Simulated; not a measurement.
**CH6ClNSi2: a spread of methods and bases**

How do the results and run time of CH6ClNSi2 respond when the settings are drawn wide?

Method: the settings change from run to run; program: unnamed code, Gaussian basis.

### 1 The relaxed structure

The geometry comes from an earlier relaxation with PBE0-D4 in a triple-zeta def2 set; it is a stationary point, not always the lowest conformer.

SMILES `[SiH3][C@@H]1N[Si@H]1Cl`, 11 atoms, charge 0, spin multiplicity 1.

Atoms are counted from 1 here; the program's logs count them from 0.

Bond lengths: Si1–C2 1.861 Å, Si1–H6 1.489 Å, Si1–H7 1.487 Å, Si1–H8 1.489 Å, C2–N3 1.533 Å, C2–Si4 1.823 Å, C2–H9 1.093 Å, N3–Si4 1.696 Å, N3–H10 1.009 Å, Si4–Cl5 2.041 Å, Si4–H11 1.471 Å. Angles: C2–Si1–H6 111.3°, C2–Si1–H7 109.4°, C2–Si1–H8 109.6°, H6–Si1–H7 108.6°, H6–Si1–H8 108.7°, H7–Si1–H8 109.1°, Si1–C2–N3 114.4°, Si1–C2–Si4 126.2°, Si1–C2–H9 116.2°, N3–C2–Si4 60.0°, N3–C2–H9 115.3°, Si4–C2–H9 112.3°, C2–N3–Si4 68.5°, C2–N3–H10 116.4°, Si4–N3–H10 128.2°, C2–Si4–N3 51.5°, C2–Si4–Cl5 118.2°, C2–Si4–H11 127.4° and more.

Coordinates:

```xyz
11
CH6ClNSi2
Si   -0.9468    0.9979   -1.0699
C     0.4627    0.2118   -0.1430
N     0.4702   -1.3208   -0.1826
Si    0.3341   -0.7414    1.4055
Cl    1.9359   -0.7465    2.6703
H    -0.8242    0.7707   -2.5363
H    -2.2315    0.4116   -0.6057
H    -0.9582    2.4644   -0.8122
H     1.4405    0.6866   -0.2571
H     1.2681   -1.7548   -0.6218
H    -0.8850   -1.0366    2.1733
```

### 2 r2SCAN0/cc-pVDZ

Input file in.yaml:

```yaml
crystal:
  periodic: [false, false, false]
  atoms:
    - {symbol: Si, position_ang: [-0.946796, 0.997938, -1.069936]}
    - {symbol: C, position_ang: [0.462672, 0.211774, -0.142969]}
    - {symbol: N, position_ang: [0.470160, -1.320786, -0.182571]}
    - {symbol: Si, position_ang: [0.334051, -0.741394, 1.405492]}
    - {symbol: Cl, position_ang: [1.935868, -0.746527, 2.670320]}
    - {symbol: H, position_ang: [-0.824202, 0.770730, -2.536336]}
    - {symbol: H, position_ang: [-2.231502, 0.411638, -0.605732]}
    - {symbol: H, position_ang: [-0.958236, 2.464380, -0.812186]}
    - {symbol: H, position_ang: [1.440481, 0.686631, -0.257119]}
    - {symbol: H, position_ang: [1.268097, -1.754803, -0.621776]}
    - {symbol: H, position_ang: [-0.884994, -1.036584, 2.173312]}
basis:
  gaussian: {orbitals: cc-pVDZ}
hamiltonian: {xc: {name: r2SCAN0}}
```

Started as:

```sh
> dft run in.yaml --threads 4 --pin off --events-out ev --progress --plain --max-ram 10444MiB
```

What it wrote:

```text
Functional definition: r2SCAN0
  name "r2SCAN0"
  cite "Bursch, Neugebauer, Ehlert & Grimme, J. Chem. Phys. 156, 134105 (2022) doi:10.1063/5.0086040"
  cite "Furness, Kaplan, Ning, Perdew & Sun, J. Phys. Chem. Lett. 11, 8208 (2020) doi:10.1021/acs.jpclett.0c02405"
  cite "Furness, Kaplan, Ning, Perdew & Sun, J. Phys. Chem. Lett. 11, 9248 (2020) doi:10.1021/acs.jpclett.0c03077"
  parent r2scan
  parameter a = 0.25
  parameter k0 = 0.174
  parameter k1 = 0.065
  parameter a1 = 4.9479
  exchange = (1 - a)*r2scan_x(k0 = k0, k1 = k1, a1 = a1) + a*exact_x
  correlation = r2scan_c
1088 factors; integrals over basis functions are off by at most 1.1e-3 eV
mean field evaluation 1: about -30892.8797 eV, gradient 4.9e1 eV
mean field evaluation 2: about -30884.3944 eV, gradient 7.5e1 eV
mean field evaluation 4: about -30898.2925 eV, gradient 3.3e0 eV
mean field evaluation 8: about -30898.5372 eV, gradient 3.7e-1 eV
mean field evaluation 16: about -30898.5376 eV, gradient 4.8e-5 eV
mean field -30898.53764439 eV, -1135.5003146502 hartree, gradient 4.8e-5 eV, S^2 0.000000; 0 other end points of the search recorded, 0 dependent functions left out
reference -30898.53765331 eV, -1135.5003149781 hartree; 32, 32 occupied and 80, 80 virtual orbitals, 1088 factors
Total energy: -30898.53765331 eV, -1135.5003149781 hartree
```

Wall time 2.5 s (4 threads, shared host); peak memory 0.28 GiB.

### 3 SPW92/def2-TZVPP

Options: charge +1, multiplicity 2, atoms shaken by 0.08 Å.

Input file in.yaml:

```yaml
crystal:
  periodic: [false, false, false]
  atoms:
    - {symbol: Si, position_ang: [-0.878130, 0.907703, -1.177248]}
    - {symbol: C, position_ang: [0.485707, 0.291860, -0.218594]}
    - {symbol: N, position_ang: [0.533550, -1.325536, -0.024305]}
    - {symbol: Si, position_ang: [0.452558, -0.598767, 1.492507]}
    - {symbol: Cl, position_ang: [1.925739, -0.748369, 2.592147]}
    - {symbol: H, position_ang: [-0.794805, 0.920907, -2.414274]}
    - {symbol: H, position_ang: [-2.310078, 0.442685, -0.649517]}
    - {symbol: H, position_ang: [-1.044956, 2.485193, -0.839706]}
    - {symbol: H, position_ang: [1.476840, 0.579575, -0.116425]}
    - {symbol: H, position_ang: [1.284178, -1.805549, -0.585320]}
    - {symbol: H, position_ang: [-0.770598, -0.998083, 2.128040]}
basis:
  gaussian: {orbitals: def2-TZVPP}
total_charge: 1
magnetization: {spin_polarized: true, initial_magnetization: 1}
hamiltonian: {xc: {name: SPW92}}
```

The command is unchanged.

What it wrote:

```text
Functional definition: SPW92
  name "SPW92"
  cite "Dirac, Proc. Camb. Phil. Soc. 26, 376 (1930) doi:10.1017/S0305004100016108"
  cite "Slater, Phys. Rev. 81, 385 (1951) doi:10.1103/PhysRev.81.385"
  cite "Perdew & Wang, Phys. Rev. B 45, 13244 (1992) doi:10.1103/PhysRevB.45.13244"
  exchange = slater_x
  correlation = pw_c
1559 factors; their error is unknown
mean field evaluation 1: about -30740.9046 eV, gradient 7.4e1 eV
mean field evaluation 2: about -30511.8401 eV, gradient 1.7e2 eV
mean field evaluation 4: about -30754.4975 eV, gradient 4.9e1 eV
mean field evaluation 8: about -30766.6711 eV, gradient 9.4e0 eV
mean field evaluation 16: about -30767.6058 eV, gradient 2.1e-2 eV
mean field evaluation 32: about -30767.6058 eV, gradient 6.8e-6 eV
mean field -30767.60576287 eV, -1130.6886567532 hartree, gradient 6.8e-6 eV, S^2 0.751788; 6 other end points of the search recorded, 0 dependent functions left out
reference -30767.60580901 eV, -1130.6886584490 hartree; 32, 31 occupied and 240, 241 virtual orbitals, 1559 factors
Total energy: -30767.60580901 eV, -1130.6886584490 hartree
```

Run time: 7 s. Hardware: 4 threads, shared host; peak memory 0.61 GiB.

⟨S²⟩ 0.752.

### 4 B3LYP/6-31++G**

Input file in.yaml:

```yaml
crystal:
  periodic: [false, false, false]
  atoms:
    - {symbol: Si, position_ang: [-0.946796, 0.997938, -1.069936]}
    - {symbol: C, position_ang: [0.462672, 0.211774, -0.142969]}
    - {symbol: N, position_ang: [0.470160, -1.320786, -0.182571]}
    - {symbol: Si, position_ang: [0.334051, -0.741394, 1.405492]}
    - {symbol: Cl, position_ang: [1.935868, -0.746527, 2.670320]}
    - {symbol: H, position_ang: [-0.824202, 0.770730, -2.536336]}
    - {symbol: H, position_ang: [-2.231502, 0.411638, -0.605732]}
    - {symbol: H, position_ang: [-0.958236, 2.464380, -0.812186]}
    - {symbol: H, position_ang: [1.440481, 0.686631, -0.257119]}
    - {symbol: H, position_ang: [1.268097, -1.754803, -0.621776]}
    - {symbol: H, position_ang: [-0.884994, -1.036584, 2.173312]}
basis:
  gaussian: {orbitals: "6-31++G**"}
hamiltonian: {xc: {name: B3LYP}}
output: {forces: true}
```

The command is unchanged.

What it wrote (excerpt; [...] marks lines left out):

```text
Functional definition: B3LYP
  name "B3LYP"
  cite "Stephens, Devlin, Chabalowski & Frisch, J. Phys. Chem. 98, 11623 (1994) doi:10.1021/j100096a001"
  cite "Becke, Phys. Rev. A 38, 3098 (1988) doi:10.1103/PhysRevA.38.3098"
  cite "Lee, Yang & Parr, Phys. Rev. B 37, 785 (1988) doi:10.1103/PhysRevB.37.785"
  cite "Vosko, Wilk & Nusair, Can. J. Phys. 58, 1200 (1980) doi:10.1139/p80-159"
[...]
1260 factors; integrals over basis functions are off by at most 1.6e-3 eV
[...]
mean field -30903.28770112 eV, -1135.6748760156 hartree, gradient 4.1e-5 eV, S^2 0.000000; 0 other end points of the search recorded, 0 dependent functions left out
[...]
reference -30903.28809198 eV, -1135.6748903791 hartree; 32, 32 occupied and 111, 111 virtual orbitals, 1260 factors
Total energy: -30903.28809198 eV, -1135.6748903791 hartree
Atom 0 at    -0.946796     0.997938    -1.069936 Å, force    -0.252031     0.147341    -0.199799 eV/Å
Atom 1 at     0.462672     0.211774    -0.142969 Å, force     0.114913     0.341545    -0.103013 eV/Å
Atom 2 at     0.470160    -1.320786    -0.182571 Å, force     0.000263    -0.349636    -0.363098 eV/Å
Atom 3 at     0.334051    -0.741394     1.405492 Å, force    -0.564083    -0.047119     0.521519 eV/Å
Atom 4 at     1.935868    -0.746527     2.670320 Å, force     0.444740    -0.008828     0.363185 eV/Å
Atom 5 at    -0.824202     0.770730    -2.536336 Å, force    -0.000096     0.007055     0.001398 eV/Å
Atom 6 at    -2.231502     0.411638    -0.605732 Å, force     0.004633     0.019497    -0.008693 eV/Å
Atom 7 at    -0.958236     2.464380    -0.812186 Å, force    -0.004893     0.003378    -0.003095 eV/Å
Atom 8 at     1.440481     0.686631    -0.257119 Å, force     0.089797     0.043729    -0.057004 eV/Å
Atom 9 at     1.268097    -1.754803    -0.621776 Å, force     0.139678    -0.154996    -0.149965 eV/Å
Atom 10 at    -0.884994    -1.036584     2.173312 Å, force     0.027078    -0.001965    -0.001434 eV/Å
Dipole moment:     0.118753     0.007506     0.002760 e Å
```

It took 2.7 s on 4 threads, shared host; peak memory 0.37 GiB.

Largest force 0.770 eV/Å, dipole 0.57 D.

### 5 r2SCAN50/6-31G

Set apart from the defaults: density fitting with cc-pVTZ-jkfit, D4 dispersion, relativity set to scalar, high accuracy.

Edit in.yaml of step 4 so:

```diff
@@ -15,4 +15,5 @@
 basis:
-  gaussian: {orbitals: "6-31++G**"}
-hamiltonian: {xc: {name: B3LYP}}
+  gaussian: {orbitals: 6-31G, fitting: {mean_field: cc-pVTZ-jkfit}}
+hamiltonian: {xc: {name: r2SCAN50}, dispersion: d4, pseudopotentials: {relativity: scalar}}
+accuracy: high
 output: {forces: true}
```

Launched as before.

What it wrote (excerpt; [...] marks lines left out):

```text
Functional definition: r2SCAN50
  name "r2SCAN50"
  cite "Bursch, Neugebauer, Ehlert & Grimme, J. Chem. Phys. 156, 134105 (2022) doi:10.1063/5.0086040"
  cite "Furness, Kaplan, Ning, Perdew & Sun, J. Phys. Chem. Lett. 11, 8208 (2020) doi:10.1021/acs.jpclett.0c02405"
  cite "Furness, Kaplan, Ning, Perdew & Sun, J. Phys. Chem. Lett. 11, 9248 (2020) doi:10.1021/acs.jpclett.0c03077"
  parent r2scan
[...]
701 factors; integrals over basis functions are off by at most 1.4e-3 eV
[...]
mean field -30957.12324409 eV, -1137.6532957286 hartree, gradient 4.4e-8 eV, S^2 0.000000; 0 other end points of the search recorded, 0 dependent functions left out
[...]
reference -30957.12324463 eV, -1137.6532957483 hartree; 32, 32 occupied and 37, 37 virtual orbitals, 701 factors
Total energy: -30957.22103615 eV, -1137.6568895203 hartree
Relativity: scalar
[...]
Atom 1 at     0.462672     0.211774    -0.142969 Å, force     0.582379     0.457076    -0.511150 eV/Å
Atom 2 at     0.470160    -1.320786    -0.182571 Å, force     1.001106    -0.464258    -1.676195 eV/Å
Atom 3 at     0.334051    -0.741394     1.405492 Å, force    -2.284862     0.093173     1.232474 eV/Å
Atom 4 at     1.935868    -0.746527     2.670320 Å, force     1.664521     0.020605     1.241723 eV/Å
Atom 5 at    -0.824202     0.770730    -2.536336 Å, force     0.040228    -0.009474    -0.042270 eV/Å
Atom 6 at    -2.231502     0.411638    -0.605732 Å, force    -0.039479    -0.008383     0.028093 eV/Å
Atom 7 at    -0.958236     2.464380    -0.812186 Å, force    -0.009335     0.083259     0.012566 eV/Å
Atom 8 at     1.440481     0.686631    -0.257119 Å, force    -0.267948    -0.112092    -0.070064 eV/Å
Atom 9 at     1.268097    -1.754803    -0.621776 Å, force    -0.453083    -0.160286    -0.111610 eV/Å
Atom 10 at    -0.884994    -1.036584     2.173312 Å, force     0.034369     0.018582     0.034917 eV/Å
Dipole moment:     0.040197     0.073989    -0.094321 e Å
```

Run time: 3.3 s. Hardware: 4 threads, shared host; peak memory 0.27 GiB.

Largest force 2.598 eV/Å, dipole 0.61 D.

### 6 RPA/def2-TZVP

This run has coordinates scaled by 1.25.

Input file in.yaml:

```yaml
crystal:
  periodic: [false, false, false]
  atoms:
    - {symbol: Si, position_ang: [-1.183495, 1.247423, -1.337420]}
    - {symbol: C, position_ang: [0.578340, 0.264718, -0.178711]}
    - {symbol: N, position_ang: [0.587700, -1.650982, -0.228214]}
    - {symbol: Si, position_ang: [0.417563, -0.926742, 1.756865]}
    - {symbol: Cl, position_ang: [2.419835, -0.933158, 3.337901]}
    - {symbol: H, position_ang: [-1.030253, 0.963413, -3.170420]}
    - {symbol: H, position_ang: [-2.789378, 0.514548, -0.757165]}
    - {symbol: H, position_ang: [-1.197795, 3.080475, -1.015232]}
    - {symbol: H, position_ang: [1.800601, 0.858289, -0.321399]}
    - {symbol: H, position_ang: [1.585121, -2.193504, -0.777220]}
    - {symbol: H, position_ang: [-1.106242, -1.295730, 2.716640]}
basis:
  gaussian: {orbitals: def2-TZVP}
hamiltonian: {xc: {name: HF}}
correlation: {method: rpa}
```

The command is unchanged.

What it wrote:

```text
Functional definition: HF
  name "HF"
  cite "Fock, Z. Phys. 61, 126 (1930) doi:10.1007/BF01340294"
  parent pbe
  exchange = exact_x
  correlation = 0
1369 factors; integrals over basis functions are off by at most 1.3e-3 eV
mean field evaluation 1: about -30820.7259 eV, gradient 3.6e1 eV
mean field evaluation 2: about -30820.8973 eV, gradient 3.7e1 eV
mean field evaluation 4: about -30825.3488 eV, gradient 5.7e0 eV
mean field evaluation 8: about -30825.5381 eV, gradient 7.3e-1 eV
mean field evaluation 16: about -30825.5436 eV, gradient 1.7e-6 eV
mean field -30825.54355963 eV, -1132.8178315126 hartree, gradient 1.9e-6 eV, S^2 0.000000; 0 other end points of the search recorded, 0 dependent functions left out; unrestricted orbitals would lower it
17 core orbitals not correlated: weight in the atoms' cores, before any rotation towards them, 1.000 or more for the frozen orbitals, at most 0.000 for the correlated occupied ones
reference -30825.54355963 eV, -1132.8178315126 hartree; 15, 15 occupied and 177, 177 virtual orbitals, 1369 factors
Total energy: -30852.12750173 eV, -1133.7947733656 hartree
```

Wall time 3.5 s (4 threads, shared host); peak memory 0.48 GiB.

(Part 1 of 2 ends here.)
